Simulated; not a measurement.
# BGeF (quintet): one geometry, many settings, part 2 of 2

Gaussian basis; the settings change from run to run. Earlier steps stand in the parts before.

### Step 8. BCCD on UHF/cc-pVDZ

The input, in.yaml:

```yaml
crystal:
  periodic: [false, false, false]
  atoms:
    - {symbol: F, position_ang: [0.000000, 0.000000, -1.510700]}
    - {symbol: B, position_ang: [0.000000, 0.000000, -0.230200]}
    - {symbol: Ge, position_ang: [0.000000, 0.000000, 1.740900]}
basis:
  gaussian: {orbitals: cc-pVDZ, point_charges: [{charge: -1.00, position_ang: [2.518, 0.821, 0.456]}]}
magnetization: {spin_polarized: true, initial_magnetization: 4}
correlation: {method: bccd, electrons: outside_noble_gas}
scf: {lower_state_search: full}
```

The run is started by

```bash
> dft run in.yaml --threads 1 --pin off --events-out ev --progress --plain --max-ram 2393MiB
```

Standard output:

```text
Functional definition: HF
  name "HF"
  cite "Fock, Z. Phys. 61, 126 (1930) doi:10.1007/BF01340294"
  parent pbe
  exchange = exact_x
  correlation = 0
589 factors; integrals over basis functions are off by at most 9.6e-4 eV
mean field evaluation 1: about -59843.7258 eV, gradient 1.4e1 eV
mean field evaluation 2: about -59843.7710 eV, gradient 1.4e1 eV
mean field evaluation 4: about -59845.9831 eV, gradient 4.1e0 eV
mean field evaluation 8: about -59846.8496 eV, gradient 4.7e-1 eV
mean field evaluation 16: about -59846.8876 eV, gradient 4.7e-2 eV
mean field evaluation 32: about -59847.2333 eV, gradient 2.6e-3 eV
mean field evaluation 64: about -59846.8877 eV, gradient 2.8e-4 eV
mean field evaluation 96: about -59847.1425 eV, gradient 2.3e0 eV
mean field evaluation 128: about -59846.8877 eV, gradient 5.9e-3 eV
mean field evaluation 160: about -59846.8877 eV, gradient 4.3e-3 eV
mean field evaluation 192: about -59846.8877 eV, gradient 2.9e-3 eV
mean field evaluation 224: about -59846.8877 eV, gradient 4.2e-3 eV
mean field evaluation 256: about -59846.8877 eV, gradient 9.1e-4 eV
mean field evaluation 288: about -59846.8496 eV, gradient 4.5e-1 eV
mean field evaluation 320: about -59843.6816 eV, gradient 5.3e0 eV
mean field evaluation 352: about -59844.9391 eV, gradient 5.2e-1 eV
mean field evaluation 384: about -59839.9420 eV, gradient 3.5e-2 eV
mean field -59847.23332598 eV, -2199.3452588180 hartree, gradient 1.5e-6 eV, S^2 6.018477; 12 other end points of the search recorded, 0 dependent functions left out
determinant -59847.23332598 eV, -2199.3452588180 hartree, with singles and doubles -59855.35447874 eV, -2199.6437056772 hartree
determinant -59846.88771936 eV, -2199.3325580091 hartree, with singles and doubles -59855.02387349 eV, -2199.6315561582 hartree
determinant -59844.94392917 eV, -2199.2611250370 hartree, with singles and doubles -59853.50800683 eV, -2199.5758490860 hartree
determinant -59847.23332598 eV, -2199.3452588180 hartree, with singles and doubles -59855.35574495 eV, -2199.6437522095 hartree
determinant -59846.88771936 eV, -2199.3325580091 hartree, with singles and doubles -59855.02586138 eV, -2199.6316292119 hartree
16 core orbitals not correlated: weight in the atoms' cores, before any rotation towards them, 0.999 or more for the frozen orbitals, at most 0.000 for the correlated occupied ones
reference -59847.23332598 eV, -2199.3452588180 hartree; 9, 5 occupied and 30, 34 virtual orbitals, 589 factors
second order -7.52513580 eV of doubles, -0.00000000 eV of singles
cycle   1  -8.09952502 eV  change    2.3e-2 eV  update   1.1e-2
cycle   2  -8.09723529 eV  change    2.3e-3 eV  update   3.6e-3
cycle   3  -8.09731173 eV  change   -7.6e-5 eV  update   2.1e-3
cycle   4  -8.09596350 eV  change    1.3e-3 eV  update   1.1e-3
cycle   5  -8.09708552 eV  change   -1.1e-3 eV  update   5.5e-4
cycle   6  -8.09712479 eV  change   -3.9e-5 eV  update   1.9e-4
cycle   7  -8.09704520 eV  change    8.0e-5 eV  update   6.2e-5
cycle   8  -8.09704405 eV  change    1.1e-6 eV  update   2.3e-5
cycle   9  -8.09704482 eV  change   -7.7e-7 eV  update   8.6e-6
Total energy: -59855.33037080 eV, -2199.6428197268 hartree
```

Run time: 9.5 s. Hardware: 1 thread of Arm Neoverse V1, shared host.

From the report: ⟨S²⟩ of the determinant 6.018 (pure quintet: 6.00); correlation -8.0970 eV; largest double amplitude 0.07.

### Step 9. BCCD(T) on ROHF/cc-pVDZ

The input, in.yaml:

```yaml
crystal:
  periodic: [false, false, false]
  atoms:
    - {symbol: F, position_ang: [0.000000, 0.000000, -1.510700]}
    - {symbol: B, position_ang: [0.000000, 0.000000, -0.230200]}
    - {symbol: Ge, position_ang: [0.000000, 0.000000, 1.740900]}
basis:
  gaussian: {orbitals: cc-pVDZ}
magnetization: {spin_polarized: false, initial_magnetization: 4}
correlation: {method: bccd_t, electrons: outside_noble_gas}
accuracy: high
```

Same command.

Standard output:

```text
Functional definition: HF
  name "HF"
  cite "Fock, Z. Phys. 61, 126 (1930) doi:10.1007/BF01340294"
  parent pbe
  exchange = exact_x
  correlation = 0
1046 factors; integrals over basis functions are off by at most 4.4e-9 eV
mean field evaluation 1: about -59844.2711 eV, gradient 2.0e1 eV
mean field evaluation 2: about -59844.3378 eV, gradient 2.0e1 eV
mean field evaluation 4: about -59846.2220 eV, gradient 2.3e0 eV
mean field evaluation 8: about -59846.2932 eV, gradient 4.2e-1 eV
mean field evaluation 16: about -59846.3037 eV, gradient 2.4e-7 eV
mean field evaluation 32: about -59846.3036 eV, gradient 2.1e-2 eV
mean field evaluation 64: about -59846.3037 eV, gradient 1.4e-3 eV
mean field evaluation 96: about -59838.9197 eV, gradient 4.6e-3 eV
mean field evaluation 128: about -59846.3037 eV, gradient 4.1e-3 eV
mean field -59846.30365201 eV, -2199.3110939299 hartree, gradient 1.4e-8 eV, S^2 6.000000; 3 other end points of the search recorded, 0 dependent functions left out
mean field evaluation 160: about -59846.4576 eV, gradient 7.7e-1 eV
determinant -59846.30365201 eV, -2199.3110939299 hartree, with singles and doubles -59854.62996883 eV, -2199.6170804293 hartree
determinant -59844.15910194 eV, -2199.2322831682 hartree, with singles and doubles -59852.90168767 eV, -2199.5535672679 hartree
16 core orbitals not correlated: weight in the atoms' cores, before any rotation towards them, 1.000 or more for the frozen orbitals, at most 0.000 for the correlated occupied ones
reference -59846.30365201 eV, -2199.3110939299 hartree; 9, 5 occupied and 30, 34 virtual orbitals, 1046 factors
second order -7.68929826 eV of doubles, -0.08178029 eV of singles
cycle   1  -8.30607943 eV  change    2.0e-2 eV  update   1.2e-2
cycle   2  -8.30352480 eV  change    2.6e-3 eV  update   4.8e-3
cycle   3  -8.30378534 eV  change   -2.6e-4 eV  update   3.1e-3
cycle   4  -8.30143223 eV  change    2.4e-3 eV  update   1.4e-3
cycle   5  -8.30276751 eV  change   -1.3e-3 eV  update   6.7e-4
cycle   6  -8.30296371 eV  change   -2.0e-4 eV  update   2.5e-4
cycle   7  -8.30288237 eV  change    8.1e-5 eV  update   7.9e-5
cycle   8  -8.30289027 eV  change   -7.9e-6 eV  update   2.8e-5
cycle   9  -8.30289439 eV  change   -4.1e-6 eV  update   8.7e-6
cycle  10  -8.30289334 eV  change    1.0e-6 eV  update   3.7e-6
cycle  11  -8.30289384 eV  change   -4.9e-7 eV  update   1.5e-6
cycle  12  -8.30289393 eV  change   -9.6e-8 eV  update   6.1e-7
cycle  13  -8.30289383 eV  change    9.9e-8 eV  update   2.5e-7
cycle  14  -8.30289390 eV  change   -7.1e-8 eV  update   9.1e-8
cycle  15  -8.30289389 eV  change    9.8e-9 eV  update   3.9e-8
cycle  16  -8.30289377 eV  change    1.2e-7 eV  update   7.3e-8
cycle  17  -8.30289378 eV  change   -9.9e-9 eV  update   3.1e-8
cycle  18  -8.30289378 eV  change   -1.1e-9 eV  update   1.4e-8
cycle  19  -8.30289379 eV  change   -2.5e-9 eV  update   6.8e-9
cycle  20  -8.30289379 eV  change   6.3e-11 eV  update   2.3e-9
cycle  21  -8.30289379 eV  change   7.8e-10 eV  update  7.7e-10
perturbative correction -0.22821742 eV, -0.0083868356 hartree
Total energy: -59854.83476322 eV, -2199.6246064843 hartree
```

It took 7.5 s on 1 thread of Arm Neoverse V1, shared host.

From the report: correlation -8.5311 eV; largest double amplitude 0.08.

### Step 10. MP2 on UHF/cc-pVDZ

The input, in.yaml:

```yaml
crystal:
  periodic: [false, false, false]
  atoms:
    - {symbol: F, position_ang: [0.000000, 0.000000, -1.510700]}
    - {symbol: B, position_ang: [0.000000, 0.000000, -0.230200]}
    - {symbol: Ge, position_ang: [0.000000, 0.000000, 1.740900]}
basis:
  gaussian: {orbitals: cc-pVDZ}
magnetization: {spin_polarized: true, initial_magnetization: 4}
hamiltonian: {pseudopotentials: {relativity: none}}
correlation: {method: mp2, electrons: valence}
output: {forces: true}
```

The command is unchanged.

Standard output:

```text
Functional definition: HF
  name "HF"
  cite "Fock, Z. Phys. 61, 126 (1930) doi:10.1007/BF01340294"
  parent pbe
  exchange = exact_x
  correlation = 0
589 factors; integrals over basis functions are off by at most 9.6e-4 eV
mean field evaluation 1: about -59844.1548 eV, gradient 1.4e1 eV
mean field evaluation 2: about -59844.2099 eV, gradient 1.4e1 eV
mean field evaluation 4: about -59846.2762 eV, gradient 3.6e0 eV
mean field evaluation 8: about -59846.4586 eV, gradient 7.2e-1 eV
mean field evaluation 16: about -59846.4748 eV, gradient 3.5e-6 eV
mean field evaluation 32: about -59846.4748 eV, gradient 5.9e-2 eV
mean field -59846.47483347 eV, -2199.3173847325 hartree, gradient 3.6e-6 eV, S^2 6.018157; 3 other end points of the search recorded, 0 dependent functions left out
11 core orbitals not correlated: weight in the atoms' cores, before any rotation towards them, 1.000 or more for the frozen orbitals, at most 0.000 for the correlated occupied ones
reference -59846.47483347 eV, -2199.3173847325 hartree; 14, 10 occupied and 30, 34 virtual orbitals, 589 factors
second order -8.05830277 eV of doubles, -0.00000000 eV of singles
the calculation of the forces begins
Total energy: -59854.53313624 eV, -2199.6135218972 hartree
Atom 0 at     0.000000     0.000000    -1.510700 Å, force    -0.000000    -0.000000    -2.964646 eV/Å
Atom 1 at     0.000000     0.000000    -0.230200 Å, force     0.000000     0.000000     1.993113 eV/Å
Atom 2 at     0.000000     0.000000     1.740900 Å, force     0.000000    -0.000000     0.971533 eV/Å
Dipole moment:     0.000000    -0.000000     0.243244 e Å
```

Run time: 2.5 s. Hardware: 1 thread of Arm Neoverse V1, shared host.

From the report: ⟨S²⟩ of the determinant 6.018 (pure quintet: 6.00).

### Step 11. The runs in one table

 † marks a result that the program doubts.

```
                                        level         correlated  functions  energy (eV)    time
MRCISD+Q(6,6)/STO-3G (mean of several states)            valence         28  -59157.5919   1.9 s
                             HF (UHF)/cc-pVDZ                            55  -59846.4748  0.96 s
                BCCD/6-31G (on PBE0 orbitals)  outside noble gas         47  -59841.8185   6.5 s
                      CCSD(T) on ROHF/cc-pVDZ  outside noble gas         55  -59854.8317    13 s
          CCSD(T)/cc-pVDZ (on B3LYP orbitals)  outside noble gas         55  -59854.6557    11 s
                          NEVPT2(8,8)/6-31G †  outside noble gas         47  -59841.7380    12 s
  BCCD on UHF/cc-pVDZ (beside a point charge)  outside noble gas         55  -59855.3304   9.5 s
                      BCCD(T) on ROHF/cc-pVDZ  outside noble gas         55  -59854.8348   7.5 s
                           MP2 on UHF/cc-pVDZ            valence         55  -59854.5331   2.5 s
```

### Step 12. What came out

This closing draws on all 2 parts.

| quantity | value |
| --- | --- |
| runs | 9 |
| quickest | HF (UHF)/cc-pVDZ, 0.96 s |
| slowest | CCSD(T) on ROHF/cc-pVDZ, 13 s |

What this shows: Total energies in different bases, with other cores or another treatment of relativity can't be set against each other. «valence» and «outside noble gas» are the program's key words; the logs give how many orbitals each freezes, and for Ga to Kr the 3d shell needn't follow the word's plain sense. CCSD(T) on ROHF/cc-pVDZ took 13 times as long as HF (UHF)/cc-pVDZ; the jobs differ in more than the method.
